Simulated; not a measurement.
# C₁₂H₂₁N: a spread of methods and bases

How do the results and run time of C₁₂H₂₁N respond when the settings are drawn wide?

Program: an electronic-structure code, Gaussian basis. Level of theory: the settings change from run to run. These are calculated values, not measurements.

3 further runs of the same task are left out: 3 that didn't finish. Runs told in other sessions of the task aren't counted.

## Step 1: The relaxed structure

The structure was relaxed beforehand with PBE-D4/def2-SVP.

SMILES `[C-]#[N+]CCCCCCCCCC=C`, 34 atoms, charge 0, spin multiplicity 1.

Atoms are counted from 1 here; the program's logs count them from 0.

Bond lengths: C1–N2 1.186 Å, N2–C3 1.420 Å, C3–C4 1.535 Å, C3–H14 1.112 Å, C3–H15 1.112 Å, C4–C5 1.530 Å, C4–H16 1.111 Å, C4–H17 1.111 Å, C5–C6 1.533 Å, C5–H18 1.114 Å, C5–H19 1.112 Å, C6–C7 1.534 Å, C6–H20 1.112 Å, C6–H21 1.114 Å, C7–C8 1.533 Å, C7–H22 1.112 Å, C7–H23 1.114 Å, C8–C9 1.533 Å and more. Angles: C1–N2–C3 178.2°, N2–C3–C4 112.7°, N2–C3–H14 108.5°, N2–C3–H15 108.5°, C4–C3–H14 110.3°, C4–C3–H15 110.2°, H14–C3–H15 106.5°, C3–C4–C5 112.4°, C3–C4–H16 108.8°, C3–C4–H17 108.8°, C5–C4–H16 110.2°, C5–C4–H17 110.3°, H16–C4–H17 106.2°, C4–C5–C6 113.1°, C4–C5–H18 109.5°, C4–C5–H19 109.2°, C6–C5–H18 109.1°, C6–C5–H19 109.9° and more.

## Step 2: BHLYP/aug-cc-pVDZ

Options: atoms shaken by 0.03 Å, a grid of angular degree 11, finite nuclei, a point charge of 2.00 e beside it.

in.yaml

```yaml
crystal:
  periodic: [false, false, false]
  atoms:
    - {symbol: C, position_ang: [-6.931752, -2.013879, 0.357573]}
    - {symbol: N, position_ang: [-5.868148, -1.615033, 0.677949]}
    - {symbol: C, position_ang: [-4.566300, -1.169447, 1.026121]}
    - {symbol: C, position_ang: [-3.929797, -0.272898, -0.005993]}
    - {symbol: C, position_ang: [-2.596141, 0.268651, 0.302241]}
    - {symbol: C, position_ang: [-1.913409, 1.178505, -0.767810]}
    - {symbol: C, position_ang: [-0.519806, 1.754696, -0.327488]}
    - {symbol: C, position_ang: [0.596292, 0.755267, -0.129929]}
    - {symbol: C, position_ang: [1.977666, 1.283845, 0.125207]}
    - {symbol: C, position_ang: [3.118095, 0.286057, 0.352948]}
    - {symbol: C, position_ang: [3.461854, -0.582162, -0.849449]}
    - {symbol: C, position_ang: [4.616695, -1.453312, -0.739450]}
    - {symbol: C, position_ang: [5.333854, -1.697367, 0.465615]}
    - {symbol: H, position_ang: [-3.915463, -2.073262, 1.183744]}
    - {symbol: H, position_ang: [-4.626097, -0.642204, 1.964705]}
    - {symbol: H, position_ang: [-3.858031, -0.794707, -0.973868]}
    - {symbol: H, position_ang: [-4.673446, 0.619136, -0.183737]}
    - {symbol: H, position_ang: [-2.598217, 0.774020, 1.285818]}
    - {symbol: H, position_ang: [-1.928652, -0.659286, 0.490814]}
    - {symbol: H, position_ang: [-2.644037, 1.989050, -0.934349]}
    - {symbol: H, position_ang: [-1.838832, 0.642951, -1.709834]}
    - {symbol: H, position_ang: [-0.231767, 2.460521, -1.075148]}
    - {symbol: H, position_ang: [-0.644528, 2.317117, 0.608486]}
    - {symbol: H, position_ang: [0.636707, 0.119625, -1.100542]}
    - {symbol: H, position_ang: [0.328477, -0.029475, 0.621013]}
    - {symbol: H, position_ang: [2.211951, 2.004554, -0.747295]}
    - {symbol: H, position_ang: [1.850532, 1.998235, 1.018921]}
    - {symbol: H, position_ang: [4.072277, 0.924609, 0.671790]}
    - {symbol: H, position_ang: [2.768772, -0.325830, 1.225784]}
    - {symbol: H, position_ang: [3.666426, 0.095596, -1.707847]}
    - {symbol: H, position_ang: [2.555107, -1.097558, -1.177158]}
    - {symbol: H, position_ang: [4.838336, -2.039993, -1.577163]}
    - {symbol: H, position_ang: [6.146561, -2.329372, 0.479973]}
    - {symbol: H, position_ang: [5.159826, -1.109025, 1.421126]}
basis:
  gaussian: {orbitals: aug-cc-pVDZ, final_grid: {core_spheres: 5, valence_spheres: 4, degree: 11}, nuclear_model: gaussian, point_charges: [{charge: 2.00, position_ang: [9.599, 0.027, 0.798]}]}
hamiltonian: {xc: {name: BHLYP}}
scf: {omitted_lower_state_checks: [starts]}
```

Run with:

```
$ dft run in.yaml --threads 4 --pin off --events-out ev --progress --plain --max-ram 6963MiB
```

The program printed:

```text
Functional definition: BHLYP
  name "BHLYP"
  cite "Becke, J. Chem. Phys. 98, 1372 (1993) doi:10.1063/1.464304"
  cite "Becke, Phys. Rev. A 38, 3098 (1988) doi:10.1103/PhysRevA.38.3098"
  cite "Lee, Yang & Parr, Phys. Rev. B 37, 785 (1988) doi:10.1103/PhysRevB.37.785"
  parameter a = 0.5
  exchange = (1 - a)*b88_x + a*exact_x
  correlation = lyp_c
these checks for a lower state are left out or cut short: starts
4713 factors; their error is unknown
mean field evaluation 1: about -14246.9694 eV, gradient 8.8e1 eV
mean field evaluation 2: about -14219.7532 eV, gradient 1.1e2 eV
mean field evaluation 4: about -14266.4559 eV, gradient 9.7e0 eV
mean field evaluation 8: about -14266.8517 eV, gradient 4.9e-1 eV
mean field evaluation 16: about -14266.9633 eV, gradient 1.1e-2 eV
mean field -14266.96332693 eV, -524.3012317698 hartree, gradient 2.1e-5 eV, S^2 0.000000; 0 other end points of the search recorded, 0 dependent functions left out
reference -14266.96381690 eV, -524.3012497756 hartree; 50, 50 occupied and 438, 438 virtual orbitals, 4713 factors
Total energy: -14266.96381690 eV, -524.3012497756 hartree
Checks for a lower state left out: starts
```

Wall time 20 s (4 threads of Intel Xeon Platinum 8375C at 2.90GHz, shared host); peak memory 2.2 GiB.

## Step 3: r2SCANh/def2-SVPD

This run has multiplicity 3, D3(BJ) dispersion.

in.yaml

```yaml
crystal:
  periodic: [false, false, false]
  atoms:
    - {symbol: C, position_ang: [-6.923822, -1.988886, 0.325425]}
    - {symbol: N, position_ang: [-5.843026, -1.625994, 0.651586]}
    - {symbol: C, position_ang: [-4.547089, -1.166125, 1.005551]}
    - {symbol: C, position_ang: [-3.935947, -0.243628, -0.058398]}
    - {symbol: C, position_ang: [-2.542324, 0.253575, 0.331225]}
    - {symbol: C, position_ang: [-1.914623, 1.172119, -0.723540]}
    - {symbol: C, position_ang: [-0.547657, 1.752601, -0.338489]}
    - {symbol: C, position_ang: [0.574437, 0.719976, -0.182424]}
    - {symbol: C, position_ang: [1.940708, 1.350850, 0.109953]}
    - {symbol: C, position_ang: [3.078590, 0.351251, 0.357277]}
    - {symbol: C, position_ang: [3.442810, -0.504030, -0.857994]}
    - {symbol: C, position_ang: [4.592424, -1.459284, -0.681531]}
    - {symbol: C, position_ang: [5.314244, -1.655207, 0.436100]}
    - {symbol: H, position_ang: [-3.892322, -2.049644, 1.171066]}
    - {symbol: H, position_ang: [-4.615435, -0.636237, 1.980881]}
    - {symbol: H, position_ang: [-3.891909, -0.791829, -1.023777]}
    - {symbol: H, position_ang: [-4.619810, 0.616853, -0.220727]}
    - {symbol: H, position_ang: [-2.599154, 0.797177, 1.301955]}
    - {symbol: H, position_ang: [-1.880254, -0.621555, 0.514091]}
    - {symbol: H, position_ang: [-2.618003, 2.008181, -0.931399]}
    - {symbol: H, position_ang: [-1.820625, 0.613826, -1.682551]}
    - {symbol: H, position_ang: [-0.244445, 2.493924, -1.110248]}
    - {symbol: H, position_ang: [-0.647064, 2.331924, 0.607785]}
    - {symbol: H, position_ang: [0.627215, 0.106527, -1.109716]}
    - {symbol: H, position_ang: [0.327830, 0.007037, 0.636127]}
    - {symbol: H, position_ang: [2.218724, 2.026192, -0.731216]}
    - {symbol: H, position_ang: [1.843602, 2.010195, 1.000552]}
    - {symbol: H, position_ang: [3.982433, 0.907515, 0.687505]}
    - {symbol: H, position_ang: [2.805124, -0.313804, 1.206958]}
    - {symbol: H, position_ang: [3.668257, 0.161604, -1.724775]}
    - {symbol: H, position_ang: [2.557637, -1.092994, -1.192615]}
    - {symbol: H, position_ang: [4.848303, -2.050246, -1.580701]}
    - {symbol: H, position_ang: [6.140013, -2.382916, 0.458752]}
    - {symbol: H, position_ang: [5.121154, -1.098970, 1.367300]}
basis:
  gaussian: {orbitals: def2-SVPD}
magnetization: {spin_polarized: true, initial_magnetization: 2}
hamiltonian: {xc: {name: r2SCANh}, dispersion: d3bj}
scf: {omitted_lower_state_checks: [starts]}
output: {forces: true}
```

Same command.

The program printed (excerpt; [...] marks lines left out):

```text
Warning: the engine holds no damping parameters fitted to this dispersion correction and functional, so the run takes those fitted to r2scanh beside the three-body term, which d3bj leaves out (hamiltonian.dispersion, under Limitations)
Functional definition: r2SCANh
  name "r2SCANh"
  cite "Bursch, Neugebauer, Ehlert & Grimme, J. Chem. Phys. 156, 134105 (2022) doi:10.1063/5.0086040"
  cite "Furness, Kaplan, Ning, Perdew & Sun, J. Phys. Chem. Lett. 11, 8208 (2020) doi:10.1021/acs.jpclett.0c02405"
  cite "Furness, Kaplan, Ning, Perdew & Sun, J. Phys. Chem. Lett. 11, 9248 (2020) doi:10.1021/acs.jpclett.0c03077"
  parent r2scan
[...]
3547 factors; their error is unknown
[...]
mean field -14252.00238013 eV, -523.7514271156 hartree, gradient 5.6e-5 eV, S^2 2.012087; 0 other end points of the search recorded, 0 dependent functions left out
[...]
reference -14252.00240684 eV, -523.7514280970 hartree; 51, 49 occupied and 377, 379 virtual orbitals, 3547 factors
[...]
Atom 24 at     0.327830     0.007037     0.636127 Å, force     0.079437     0.243518    -0.244639 eV/Å
Atom 25 at     2.218724     2.026192    -0.731216 Å, force    -0.080753    -0.235528     0.247018 eV/Å
Atom 26 at     1.843602     2.010195     1.000552 Å, force     0.027922    -0.229367    -0.270812 eV/Å
Atom 27 at     3.982433     0.907515     0.687505 Å, force    -0.323516    -0.139317    -0.107521 eV/Å
Atom 28 at     2.805124    -0.313804     1.206958 Å, force     0.054500     0.227167    -0.261730 eV/Å
Atom 29 at     3.668257     0.161604    -1.724775 Å, force    -0.153499    -0.044913     0.156325 eV/Å
Atom 30 at     2.557637    -1.092994    -1.192615 Å, force     0.072715     0.211042     0.055582 eV/Å
Atom 31 at     4.848303    -2.050246    -1.580701 Å, force    -0.185831     0.298346     0.313639 eV/Å
Atom 32 at     6.140013    -2.382916     0.458752 Å, force    -0.321546     0.334565     0.121281 eV/Å
Atom 33 at     5.121154    -1.098970     1.367300 Å, force     0.171158    -0.279254    -0.324338 eV/Å
Dipole moment:     0.788203     0.375701     0.115087 e Å
Checks for a lower state left out: starts
```

Wall time 56 s (4 threads of Intel Xeon Platinum 8375C at 2.90GHz, shared host); peak memory 2.1 GiB.

Largest force 9.613 eV/Å, dipole 4.23 D, ⟨S²⟩ 2.012.

## Step 4: HSE06/def2-SVP

Set apart from the defaults: multiplicity 3, atoms shaken by 0.08 Å.

in.yaml

```yaml
crystal:
  periodic: [false, false, false]
  atoms:
    - {symbol: C, position_ang: [-6.867075, -2.067798, 0.291447]}
    - {symbol: N, position_ang: [-6.097484, -1.543476, 0.617866]}
    - {symbol: C, position_ang: [-4.466886, -1.244873, 0.837975]}
    - {symbol: C, position_ang: [-3.893330, -0.211538, 0.025093]}
    - {symbol: C, position_ang: [-2.543713, 0.209842, 0.459799]}
    - {symbol: C, position_ang: [-1.978138, 1.138513, -0.739880]}
    - {symbol: C, position_ang: [-0.497352, 1.669089, -0.238605]}
    - {symbol: C, position_ang: [0.442362, 0.579370, -0.080322]}
    - {symbol: C, position_ang: [1.907701, 1.480045, 0.108793]}
    - {symbol: C, position_ang: [3.012919, 0.317218, 0.191443]}
    - {symbol: C, position_ang: [3.536624, -0.585422, -0.856146]}
    - {symbol: C, position_ang: [4.684141, -1.465126, -0.809884]}
    - {symbol: C, position_ang: [5.323208, -1.726968, 0.335784]}
    - {symbol: H, position_ang: [-3.917329, -1.959797, 1.031296]}
    - {symbol: H, position_ang: [-4.682153, -0.607863, 1.990903]}
    - {symbol: H, position_ang: [-3.909199, -0.915048, -0.944924]}
    - {symbol: H, position_ang: [-4.770172, 0.566220, -0.256803]}
    - {symbol: H, position_ang: [-2.613823, 0.857962, 1.204549]}
    - {symbol: H, position_ang: [-1.680065, -0.580279, 0.457400]}
    - {symbol: H, position_ang: [-2.507326, 2.079130, -0.773351]}
    - {symbol: H, position_ang: [-1.629978, 0.546165, -1.643376]}
    - {symbol: H, position_ang: [-0.230994, 2.516342, -1.080235]}
    - {symbol: H, position_ang: [-0.628078, 2.357355, 0.396892]}
    - {symbol: H, position_ang: [0.665941, 0.259820, -1.136334]}
    - {symbol: H, position_ang: [0.325658, -0.079621, 0.571428]}
    - {symbol: H, position_ang: [2.176066, 2.060420, -0.705942]}
    - {symbol: H, position_ang: [1.880867, 2.071875, 0.840236]}
    - {symbol: H, position_ang: [4.048539, 0.812948, 0.572182]}
    - {symbol: H, position_ang: [2.912451, -0.256025, 1.233638]}
    - {symbol: H, position_ang: [3.718257, 0.220533, -1.871620]}
    - {symbol: H, position_ang: [2.619241, -1.029019, -1.064856]}
    - {symbol: H, position_ang: [4.866028, -2.035714, -1.637249]}
    - {symbol: H, position_ang: [6.118165, -2.377210, 0.552964]}
    - {symbol: H, position_ang: [5.066422, -0.985440, 1.396030]}
basis:
  gaussian: {orbitals: def2-SVP}
magnetization: {spin_polarized: true, initial_magnetization: 2}
hamiltonian: {xc: {name: HSE06}}
scf: {omitted_lower_state_checks: [starts]}
output: {forces: true}
```

The command is unchanged.

The program printed:

```text
Functional definition: HSE06
  name "HSE06"
  cite "Heyd, Scuseria & Ernzerhof, J. Chem. Phys. 118, 8207 (2003) doi:10.1063/1.1564060"
  cite "Krukau, Vydrov, Izmaylov & Scuseria, J. Chem. Phys. 125, 224106 (2006) doi:10.1063/1.2404663"
  cite "Heyd & Scuseria, J. Chem. Phys. 120, 7274 (2004) doi:10.1063/1.1668634"
  cite "Ernzerhof & Perdew, J. Chem. Phys. 109, 3313 (1998) doi:10.1063/1.476928"
  cite "Perdew, Burke & Ernzerhof, Phys. Rev. Lett. 77, 3865 (1996) doi:10.1103/PhysRevLett.77.3865"
  parent pbe
  parameter a = 0.25
  parameter omega = 0.11/bohr
  # The whole range is PBE's own exchange, as in plane waves. The composition of these papers is wPBEh.
  exchange = pbe_x - a*pbe_x_sr(omega) + a*exact_x_sr(omega)
  correlation = pbe_c
these checks for a lower state are left out or cut short: starts
2975 factors; integrals over basis functions are off by at most 1.4e-3 eV
221 factors; integrals over basis functions are off by at most 2.4e-7 eV
mean field evaluation 1: about -14199.4679 eV, gradient 6.5e1 eV
mean field evaluation 2: about -13739.8443 eV, gradient 1.6e2 eV
mean field evaluation 4: about -14216.7945 eV, gradient 2.9e1 eV
mean field evaluation 8: about -14228.0717 eV, gradient 2.2e0 eV
mean field evaluation 16: about -14228.9532 eV, gradient 9.6e-2 eV
mean field -14228.95329107 eV, -522.9043887158 hartree, gradient 7.1e-5 eV, S^2 2.010118; 0 other end points of the search recorded, 0 dependent functions left out
the calculation of the forces begins
reference -14228.95334980 eV, -522.9043908742 hartree; 51, 49 occupied and 236, 238 virtual orbitals, 2975 factors
Total energy: -14228.95334980 eV, -522.9043908742 hartree
Atom 0 at    -6.867075    -2.067798     0.291447 Å, force   -32.366579   -21.181297   -13.143414 eV/Å
Atom 1 at    -6.097484    -1.543476     0.617866 Å, force    37.077313    20.825346    12.625808 eV/Å
Atom 2 at    -4.466886    -1.244873     0.837975 Å, force   -11.671092    10.514655     5.332455 eV/Å
Atom 3 at    -3.893330    -0.211538     0.025093 Å, force    -3.137806    -1.626088    -5.057171 eV/Å
Atom 4 at    -2.543713     0.209842     0.459799 Å, force     2.498140    -1.651167    -7.191121 eV/Å
Atom 5 at    -1.978138     1.138513    -0.739880 Å, force     3.691661    -0.649424     2.542153 eV/Å
Atom 6 at    -0.497352     1.669089    -0.238605 Å, force    -3.109614    -2.606033    -8.544837 eV/Å
Atom 7 at     0.442362     0.579370    -0.080322 Å, force     5.922217     9.576528    -8.098569 eV/Å
Atom 8 at     1.907701     1.480045     0.108793 Å, force    -0.330182   -11.172277    -5.295559 eV/Å
Atom 9 at     3.012919     0.317218     0.191443 Å, force     4.149324     2.656826     6.565443 eV/Å
Atom 10 at     3.536624    -0.585422    -0.856146 Å, force    -0.345647     3.578655    -3.810619 eV/Å
Atom 11 at     4.684141    -1.465126    -0.809884 Å, force    -4.300880     3.240941    -4.447263 eV/Å
Atom 12 at     5.323208    -1.726968     0.335784 Å, force     2.538935     1.615757    11.756503 eV/Å
Atom 13 at    -3.917329    -1.959797     1.031296 Å, force     5.129883    -8.784771     1.760316 eV/Å
Atom 14 at    -4.682153    -0.607863     1.990903 Å, force     0.978668    -2.325957    -2.762878 eV/Å
Atom 15 at    -3.909199    -0.915048    -0.944924 Å, force     0.896659     2.126243     0.712993 eV/Å
Atom 16 at    -4.770172     0.566220    -0.256803 Å, force     2.477091    -1.054270     0.910152 eV/Å
Atom 17 at    -2.613823     0.857962     1.204549 Å, force     0.042325     2.653544     4.508435 eV/Å
Atom 18 at    -1.680065    -0.580279     0.457400 Å, force    -2.108699     0.837655     0.898865 eV/Å
Atom 19 at    -2.507326     2.079130    -0.773351 Å, force    -1.006168     0.111619    -1.043772 eV/Å
Atom 20 at    -1.629978     0.546165    -1.643376 Å, force    -1.538353     0.752925     0.430476 eV/Å
Atom 21 at    -0.230994     2.516342    -1.080235 Å, force     0.064842    -2.496209     1.082983 eV/Å
Atom 22 at    -0.628078     2.357355     0.396892 Å, force    -1.057103     4.984034     6.938683 eV/Å
Atom 23 at     0.665941     0.259820    -1.136334 Å, force    -0.552454    -0.870909     1.008100 eV/Å
Atom 24 at     0.325658    -0.079621     0.571428 Å, force    -1.016129    -6.303210     6.339773 eV/Å
Atom 25 at     2.176066     2.060420    -0.705942 Å, force    -0.102620     1.238816    -2.565234 eV/Å
Atom 26 at     1.880867     2.071875     0.840236 Å, force    -0.099041     4.690131     7.251106 eV/Å
Atom 27 at     4.048539     0.812948     0.572182 Å, force    -1.986971    -0.058335    -0.656423 eV/Å
Atom 28 at     2.912451    -0.256025     1.233638 Å, force    -0.597890     0.618856    -2.074523 eV/Å
Atom 29 at     3.718257     0.220533    -1.871620 Å, force    -0.603632    -2.082475     2.133160 eV/Å
Atom 30 at     2.619241    -1.029019    -1.064856 Å, force    -2.017661    -2.098272    -1.901531 eV/Å
Atom 31 at     4.866028    -2.035714    -1.637249 Å, force     0.427792    -1.598185    -2.646990 eV/Å
Atom 32 at     6.118165    -2.377210     0.552964 Å, force     1.159160    -1.189469    -0.104562 eV/Å
Atom 33 at     5.066422    -0.985440     1.396030 Å, force     0.894510    -2.274182    -3.452939 eV/Å
Dipole moment:     1.072155     0.525265     0.116187 e Å
Checks for a lower state left out: starts
```

Wall time 18 s (4 threads of Intel Xeon Platinum 8375C at 2.90GHz, shared host); peak memory 1.9 GiB.

Largest force 44.360 eV/Å, dipole 5.76 D, ⟨S²⟩ 2.010.

## Step 5: rPW86-PBE/aug-cc-pVDZ

Set apart from the defaults: a grid of angular degree 47.

in.yaml

```yaml
crystal:
  periodic: [false, false, false]
  atoms:
    - {symbol: C, position_ang: [-6.923822, -1.988886, 0.325425]}
    - {symbol: N, position_ang: [-5.843026, -1.625994, 0.651586]}
    - {symbol: C, position_ang: [-4.547089, -1.166125, 1.005551]}
    - {symbol: C, position_ang: [-3.935947, -0.243628, -0.058398]}
    - {symbol: C, position_ang: [-2.542324, 0.253575, 0.331225]}
    - {symbol: C, position_ang: [-1.914623, 1.172119, -0.723540]}
    - {symbol: C, position_ang: [-0.547657, 1.752601, -0.338489]}
    - {symbol: C, position_ang: [0.574437, 0.719976, -0.182424]}
    - {symbol: C, position_ang: [1.940708, 1.350850, 0.109953]}
    - {symbol: C, position_ang: [3.078590, 0.351251, 0.357277]}
    - {symbol: C, position_ang: [3.442810, -0.504030, -0.857994]}
    - {symbol: C, position_ang: [4.592424, -1.459284, -0.681531]}
    - {symbol: C, position_ang: [5.314244, -1.655207, 0.436100]}
    - {symbol: H, position_ang: [-3.892322, -2.049644, 1.171066]}
    - {symbol: H, position_ang: [-4.615435, -0.636237, 1.980881]}
    - {symbol: H, position_ang: [-3.891909, -0.791829, -1.023777]}
    - {symbol: H, position_ang: [-4.619810, 0.616853, -0.220727]}
    - {symbol: H, position_ang: [-2.599154, 0.797177, 1.301955]}
    - {symbol: H, position_ang: [-1.880254, -0.621555, 0.514091]}
    - {symbol: H, position_ang: [-2.618003, 2.008181, -0.931399]}
    - {symbol: H, position_ang: [-1.820625, 0.613826, -1.682551]}
    - {symbol: H, position_ang: [-0.244445, 2.493924, -1.110248]}
    - {symbol: H, position_ang: [-0.647064, 2.331924, 0.607785]}
    - {symbol: H, position_ang: [0.627215, 0.106527, -1.109716]}
    - {symbol: H, position_ang: [0.327830, 0.007037, 0.636127]}
    - {symbol: H, position_ang: [2.218724, 2.026192, -0.731216]}
    - {symbol: H, position_ang: [1.843602, 2.010195, 1.000552]}
    - {symbol: H, position_ang: [3.982433, 0.907515, 0.687505]}
    - {symbol: H, position_ang: [2.805124, -0.313804, 1.206958]}
    - {symbol: H, position_ang: [3.668257, 0.161604, -1.724775]}
    - {symbol: H, position_ang: [2.557637, -1.092994, -1.192615]}
    - {symbol: H, position_ang: [4.848303, -2.050246, -1.580701]}
    - {symbol: H, position_ang: [6.140013, -2.382916, 0.458752]}
    - {symbol: H, position_ang: [5.121154, -1.098970, 1.367300]}
basis:
  gaussian: {orbitals: aug-cc-pVDZ, final_grid: {core_spheres: 20, valence_spheres: 16, degree: 47}}
hamiltonian: {xc: {name: rPW86-PBE}}
```

Same command.

The program printed:

```text
Functional definition: rPW86-PBE
  name "rPW86-PBE"
  cite "Murray, Lee & Langreth, J. Chem. Theory Comput. 5, 2754 (2009) doi:10.1021/ct900365q"
  cite "Perdew, Burke & Ernzerhof, Phys. Rev. Lett. 77, 3865 (1996) doi:10.1103/PhysRevLett.77.3865"
  parent pbe
  exchange = rpw86_x
  correlation = pbe_c
4360 factors; their error is unknown
mean field evaluation 1: about -14261.7883 eV, gradient 1.3e2 eV
mean field evaluation 2: about -14081.6070 eV, gradient 2.7e2 eV
mean field evaluation 4: about -14303.9915 eV, gradient 5.1e1 eV
mean field evaluation 8: about -14309.5271 eV, gradient 8.3e-1 eV
mean field evaluation 16: about -14309.3884 eV, gradient 3.5e-3 eV
mean field -14309.38841550 eV, -525.8603250179 hartree, gradient 6.6e-5 eV, S^2 0.000000; 0 other end points of the search recorded, 0 dependent functions left out
reference -14309.38881442 eV, -525.8603396780 hartree; 50, 50 occupied and 438, 438 virtual orbitals, 4360 factors
Total energy: -14309.38881442 eV, -525.8603396780 hartree
```

Wall time 25 s (4 threads of Intel Xeon Platinum 8375C at 2.90GHz, shared host); peak memory 1.8 GiB.

## Step 6: The runs in one table

| level | charge | multiplicity | geometry | functions | energy (eV) | time |
| --- | --- | --- | --- | --- | --- | --- |
| BHLYP/aug-cc-pVDZ | 0 | 1 | shaken, point charge | 488 | -14266.964 | 20 s |
| r2SCANh/def2-SVPD | 0 | 3 | relaxed | 428 | -14252.276 | 56 s |
| HSE06/def2-SVP | 0 | 3 | shaken | 287 | -14228.953 | 18 s |
| rPW86-PBE/aug-cc-pVDZ | 0 | 1 | relaxed | 488 | -14309.389 | 25 s |

## Step 7: Outcome

```
quantity                    value
    runs                        4
quickest     HSE06/def2-SVP, 18 s
 slowest  r2SCANh/def2-SVPD, 56 s
```

**Reading.** The runs differ in state or geometry as well as level, so their energies can't be set against each other. Run time spans a factor of 3, from HSE06/def2-SVP to r2SCANh/def2-SVPD. The jobs differ in tasks and options as well as level.
